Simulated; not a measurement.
# GeNH2 (doublet): correlated methods under varied settings at twist about Ge1–N2 = 61.7°, part 2 of 2

Gaussian basis; the settings change from run to run.

**8. BCCD on UHF/STO-3G**

in.yaml reads:

```yaml
crystal:
  periodic: [false, false, false]
  atoms:
    - {symbol: Ge, position_ang: [0.008063, -0.055345, 0.286990]}
    - {symbol: N, position_ang: [0.008063, 0.194403, -1.407491]}
    - {symbol: H, position_ang: [0.008063, 1.380835, 0.947905]}
    - {symbol: H, position_ang: [-0.701159, -0.093717, -2.071599]}
basis:
  gaussian: {orbitals: STO-3G}
magnetization: {spin_polarized: true, initial_magnetization: 1}
correlation: {method: bccd, electrons: outside_noble_gas}
```

The run is started by

```sh
dft run in.yaml --threads 1 --pin off --events-out ev --progress --plain --max-ram 2393MiB
```

What it wrote:

```text
Functional definition: HF
  name "HF"
  cite "Fock, Z. Phys. 61, 126 (1930) doi:10.1007/BF01340294"
  parent pbe
  exchange = exact_x
  correlation = 0
270 factors; integrals over basis functions are off by at most 3.2e-5 eV
mean field evaluation 1: about -57318.9590 eV, gradient 1.7e1 eV
mean field evaluation 2: about -57318.9854 eV, gradient 1.7e1 eV
mean field evaluation 4: about -57321.8876 eV, gradient 3.4e0 eV
mean field evaluation 8: about -57322.5631 eV, gradient 5.5e-1 eV
mean field evaluation 16: about -57322.6064 eV, gradient 1.0e-5 eV
mean field evaluation 32: about -57322.4510 eV, gradient 8.0e-1 eV
mean field evaluation 64: about -57320.7630 eV, gradient 9.5e-1 eV
mean field evaluation 96: about -57320.7234 eV, gradient 2.4e-1 eV
mean field evaluation 128: about -57320.7381 eV, gradient 2.5e-1 eV
mean field -57322.60641383 eV, -2106.5669310501 hartree, gradient 2.2e-6 eV, S^2 0.928496; 4 other end points of the search recorded, 0 dependent functions left out
15 core orbitals not correlated, not the lowest: weight in the atoms' cores, before any rotation towards them, 0.466 or more for the frozen orbitals, at most 0.465 for the correlated occupied ones
reference -57322.60641383 eV, -2106.5669310501 hartree; 6, 5 occupied and 4, 5 virtual orbitals, 270 factors
second order -1.68276815 eV of doubles, -0.00000000 eV of singles
cycle   1  -2.07758635 eV  change   -3.9e-1 eV  update   9.1e-2
cycle   2  -2.36939811 eV  change   -2.9e-1 eV  update   5.4e-2
cycle   3  -2.54837283 eV  change   -1.8e-1 eV  update   4.4e-2
cycle   4  -2.62154862 eV  change   -7.3e-2 eV  update   3.1e-2
cycle   5  -2.62959649 eV  change   -8.0e-3 eV  update   1.8e-2
cycle   6  -2.61907321 eV  change    1.1e-2 eV  update   1.0e-2
cycle   7  -2.61989746 eV  change   -8.2e-4 eV  update   5.3e-3
cycle   8  -2.61244207 eV  change    7.5e-3 eV  update   3.1e-3
cycle   9  -2.61854213 eV  change   -6.1e-3 eV  update   1.8e-3
cycle  10  -2.61550764 eV  change    3.0e-3 eV  update   1.0e-3
cycle  11  -2.61740578 eV  change   -1.9e-3 eV  update   5.2e-4
cycle  12  -2.61750011 eV  change   -9.4e-5 eV  update   2.0e-4
cycle  13  -2.61750548 eV  change   -5.4e-6 eV  update   1.1e-4
cycle  14  -2.61744435 eV  change    6.1e-5 eV  update   6.1e-5
cycle  15  -2.61750076 eV  change   -5.6e-5 eV  update   3.8e-5
cycle  16  -2.61752892 eV  change   -2.8e-5 eV  update   1.9e-5
cycle  17  -2.61752437 eV  change    4.5e-6 eV  update   1.3e-5
cycle  18  -2.61752244 eV  change    1.9e-6 eV  update   7.0e-6
cycle  19  -2.61752786 eV  change   -5.4e-6 eV  update   3.7e-6
cycle  20  -2.61753054 eV  change   -2.7e-6 eV  update   2.0e-6
WARN: the results are in doubt because among natural orbitals full CI differs from the method by -0.124 eV
Total energy: -57325.22394437 eV, -2106.6631235233 hartree
In doubt: among natural orbitals full CI differs from the method by -0.124 eV
```

Wall time 0.96 s (1 thread of Intel Xeon Platinum 8488C, shared host).

From the report: ⟨S²⟩ of the determinant 0.928 (pure doublet: 0.75); correlation -2.6175 eV; largest double amplitude 0.14. Mind the lines of doubt at the end of the log.

**9. CISD/6-31G**

in.yaml: that of step 8 with these lines changed.

```diff
@@ -8,4 +8,5 @@
 basis:
-  gaussian: {orbitals: STO-3G}
-magnetization: {spin_polarized: true, initial_magnetization: 1}
-correlation: {method: bccd, electrons: outside_noble_gas}
+  gaussian: {orbitals: 6-31G}
+magnetization: {spin_polarized: false, initial_magnetization: 1}
+correlation: {active_space: {ras: {orbitals: [5, 1, 21], electrons: 11, max_holes: 2, max_particles: 2}, fixed_orbitals: true}}
+scf: {lower_state_search: full}
```

Same command.

What it wrote:

```text
Functional definition: HF
  name "HF"
  cite "Fock, Z. Phys. 61, 126 (1930) doi:10.1007/BF01340294"
  parent pbe
  exchange = exact_x
  correlation = 0
449 factors; integrals over basis functions are off by at most 4.8e-4 eV
mean field evaluation 1: about -57969.7112 eV, gradient 3.8e1 eV
mean field evaluation 2: about -57969.7142 eV, gradient 3.8e1 eV
mean field evaluation 4: about -57973.9880 eV, gradient 3.2e0 eV
mean field evaluation 8: about -57974.5552 eV, gradient 2.3e0 eV
mean field evaluation 16: about -57974.6579 eV, gradient 3.4e-5 eV
mean field evaluation 32: about -57972.8077 eV, gradient 7.8e0 eV
mean field evaluation 64: about -57974.6579 eV, gradient 2.3e-2 eV
mean field evaluation 96: about -57974.6524 eV, gradient 2.2e-1 eV
mean field evaluation 128: about -57974.6538 eV, gradient 1.6e-1 eV
mean field -57974.65789360 eV, -2130.5293809552 hartree, gradient 2.6e-6 eV, S^2 0.750000; 11 other end points of the search recorded, 0 dependent functions left out
reference -57974.65789360 eV, -2130.5293809552 hartree; 21, 20 occupied and 21, 22 virtual orbitals, 449 factors
state -57978.89312707 eV, -2130.6850229144 hartree
Total energy: -57978.89312707 eV, -2130.6850229144 hartree
```

Wall time 2 s (1 thread of Intel Xeon Platinum 8488C, shared host).

From the report: 29,217 determinants.

**10. NEVPT2(1,5)/cc-pVDZ**

in.yaml: that of step 9 with these lines changed.

```diff
@@ -8,5 +8,6 @@
 basis:
-  gaussian: {orbitals: 6-31G}
+  gaussian: {orbitals: cc-pVDZ}
 magnetization: {spin_polarized: false, initial_magnetization: 1}
-correlation: {active_space: {ras: {orbitals: [5, 1, 21], electrons: 11, max_holes: 2, max_particles: 2}, fixed_orbitals: true}}
+correlation: {method: sc_nevpt2, electrons: outside_noble_gas, active_space: {window: {electrons: 1, orbitals: 5}}}
+accuracy: high
 scf: {lower_state_search: full}
```

Same command.

What it wrote:

```text
Functional definition: HF
  name "HF"
  cite "Fock, Z. Phys. 61, 126 (1930) doi:10.1007/BF01340294"
  parent pbe
  exchange = exact_x
  correlation = 0
1077 factors; integrals over basis functions are off by at most 4.4e-9 eV
mean field evaluation 1: about -57978.9904 eV, gradient 3.8e1 eV
mean field evaluation 2: about -57978.9997 eV, gradient 3.8e1 eV
mean field evaluation 4: about -57983.1377 eV, gradient 3.4e0 eV
mean field evaluation 8: about -57983.7346 eV, gradient 1.8e0 eV
mean field evaluation 16: about -57983.7832 eV, gradient 7.9e-6 eV
mean field evaluation 32: about -57982.0403 eV, gradient 7.4e0 eV
mean field evaluation 64: about -57983.7832 eV, gradient 1.3e-8 eV
mean field evaluation 96: about -57983.7832 eV, gradient 1.6e-4 eV
mean field evaluation 128: about -57983.7612 eV, gradient 5.9e-1 eV
mean field -57983.78323445 eV, -2130.8647310462 hartree, gradient 3.3e-8 eV, S^2 0.750000; 11 other end points of the search recorded, 0 dependent functions left out
reference -57983.78323445 eV, -2130.8647310462 hartree; 21, 20 occupied and 30, 31 virtual orbitals, 1077 factors
state -57983.78323445 eV, -2130.8647310462 hartree
state -57983.78323445 eV, -2130.8647310462 hartree; corrected -57989.85294418 eV, -2131.0877887647 hartree
WARN: 4 active orbitals are nearly empty or full. The corrections depend on them more than the energy does, and are more stable in an active space without them
Total energy: -57989.85294418 eV, -2131.0877887647 hartree
```

It took 7.5 s on 1 thread of Intel Xeon Platinum 8488C, shared host.

From the report: 5 determinants; active occupations 1.00, 0.00, 0.00, 0.00, 0.00. The report marks this result as in doubt.

**11. All runs side by side**

Where basis and cores are those of an earlier RCCSDT(Q)/cc-pVDZ run (-57991.3497 eV), and the state is the same kind, the miss against it is given. † marks a result that the program doubts.

| level | correlated | functions | energy (eV) | from RCCSDT(Q) (meV) | time |
| --- | --- | --- | --- | --- | --- |
| CCSDT(Q)/B on UHF/STO-3G | outside noble gas | 25 | -57325.4345 |  | 1.6 s |
| CCSDT(Q) on UHF/STO-3G | outside noble gas | 25 | -57325.4371 |  | 1.6 s |
| MP2 on UHF/def2-SVP | valence | 56 | -57985.9370 |  | 2.4 s |
| CASSCF(3,8)/cc-pVDZ |  | 51 | -57984.8737 | 6476.0 | 4.5 s |
| CCSDT(Q)/B on ROHF/STO-3G (beside a point charge) | outside noble gas | 25 | -57325.4411 |  | 8 s |
| BCCD on UHF/cc-pVDZ † | outside noble gas | 51 | -57990.9420 | 407.7 | 6 s |
| BCCD on UHF/STO-3G † | outside noble gas | 25 | -57325.2239 |  | 0.96 s |
| CISD/6-31G | outside noble gas | 42 | -57978.8931 |  | 2 s |
| NEVPT2(1,5)/cc-pVDZ † | outside noble gas | 51 | -57989.8529 | 1496.7 | 7.5 s |

**12. Summary of results**

This closing draws on all 2 parts.

| quantity | value |
| --- | --- |
| runs | 9 |
| quickest | BCCD on UHF/STO-3G †, 0.96 s |
| slowest | CCSDT(Q)/B on ROHF/STO-3G (beside a point charge), 8 s |

In words: Total energies in different bases, with other cores or another treatment of relativity can't be set against each other. CCSDT(Q)/B on ROHF/STO-3G (beside a point charge) took 8 times as long as BCCD on UHF/STO-3G †; the jobs differ in more than the method. Among the correlated runs with a miss given, it spans +408 to +1497 meV. Hartree-Fock, CASSCF and CASCI lack dynamic correlation by design.
